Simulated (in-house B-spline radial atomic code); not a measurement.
**Pm: ionisation energy by several methods**

How far do functionals differ on the ionisation energy of Pm? Each run solves Pm and then the next ion ([Xe] 4f5 6s1).

Program: in-house B-spline radial atomic code version 1. Level of theory: scalar-relativistic (X2C), several functionals, spin-polarised, exact exchange averaged over the configuration; spherical all-electron atom at the radial basis limit. These are calculated values, not measurements, unless marked.

**1. The atom as given**

* element: promethium (Z = 61)
* charge: 0
* electrons: 61
* configuration: [Xe] 4f5 6s2
* nucleus: Fermi, rms radius 4.962 fm

The outer shells:

[Xe] 4f5 6s2
```
[Xe] core
4f [↑ ][↑ ][↑ ][↑ ][↑ ][  ][  ]
6s [↑↓]
```

Where spins are not typed, each open shell is filled with up spins first.

**2. BHandHLYP, a global hybrid**

Settings, as recorded:

```ini
Z = 61
electrons = 61.0
configuration = [Xe] 4f5 6s2
hamiltonian = x2c
method = bhandhlyp
spin_polarised = True
nucleus = fermi
rms_radius = 4.961999461404065
mass_number = 145
atomic_mass = 144.912755748
speed_of_light = 137.035999084
exact_exchange = averaged over the configuration
```

Launch:

```bash
$ python run_scf.py task.json out
```

task.json lists these runs, among others, and the program works through them in turn.

**3. CAM-B3LYP, a range-separated hybrid**

Changes to the settings of step 2:

```diff
@@ -4,3 +4,3 @@
 hamiltonian = x2c
-method = bhandhlyp
+method = camb3lyp
 spin_polarised = True
```

**4. B3LYP, a global hybrid**

Changes to the settings of step 3:

```diff
@@ -4,3 +4,3 @@
 hamiltonian = x2c
-method = camb3lyp
+method = b3lyp
 spin_polarised = True
```

**5. r2SCAN0, a global hybrid**

Changes to the settings of step 4:

```diff
@@ -4,3 +4,3 @@
 hamiltonian = x2c
-method = b3lyp
+method = r2scan0
 spin_polarised = True
```

**6. PBE0, a global hybrid**

Changes to the settings of step 5:

```diff
@@ -4,3 +4,3 @@
 hamiltonian = x2c
-method = r2scan0
+method = pbe0
 spin_polarised = True
```

**7. LC-ωPBE, a range-separated hybrid**

Changes to the settings of step 6:

```diff
@@ -4,3 +4,3 @@
 hamiltonian = x2c
-method = pbe0
+method = lc_wpbe
 spin_polarised = True
```

Q: The tabulated ionisation energy is 5.58187 ± 4e-05 eV (measured; NIST Atomic Spectra Database). What does each method give, and which comes nearest?

**Answer**, as computed:

| method | rung | total energy (hartree) | ΔSCF (eV) | −ε highest (eV) | ΔSCF less tabulated (eV) |
| --- | --- | --- | --- | --- | --- |
| BHandHLYP | global hybrid | -10019.8686 | 5.385 | 4.266 (6s down) | -0.196 |
| B3LYP | global hybrid | -10020.1199 | 5.598 | 3.814 (6s down) | +0.016 |
| r2SCAN0 | global hybrid | -10019.8589 | 5.217 | 3.893 (6s down) | -0.365 |
| PBE0 | global hybrid | -10019.6264 | 5.411 | 3.902 (6s down) | -0.171 |
| CAM-B3LYP | range-separated hybrid | -10020.5272 | 5.518 | 4.680 (6s down) | -0.064 |
| LC-ωPBE | range-separated hybrid | -10019.5356 | 5.224 | 5.394 (6s down) | -0.357 |

**Reading.** The tabulated ionisation energy is 5.58187 ± 4e-05 eV (measured; NIST Atomic Spectra Database). B3LYP comes nearest (+0.016 eV) and r2SCAN0 is farthest (-0.365 eV, 6.5 %). Relativistic terms that these runs lack can be as large as the gaps between close methods, so the nearest may be so by luck. Spin-orbit coupling is left out. Open shells are averaged (over orientations, and over spins where the run is restricted), while tables refer to the lowest levels.

**Sources of the measured values.**

NIST Atomic Spectra Database reports: ionisation energy of Pm 5.58187 eV.

Time and hardware: 6 timed runs behind this needed 0.53 to 3.2 s of wall time each (median 0.66 s), on one thread (processor not recorded).
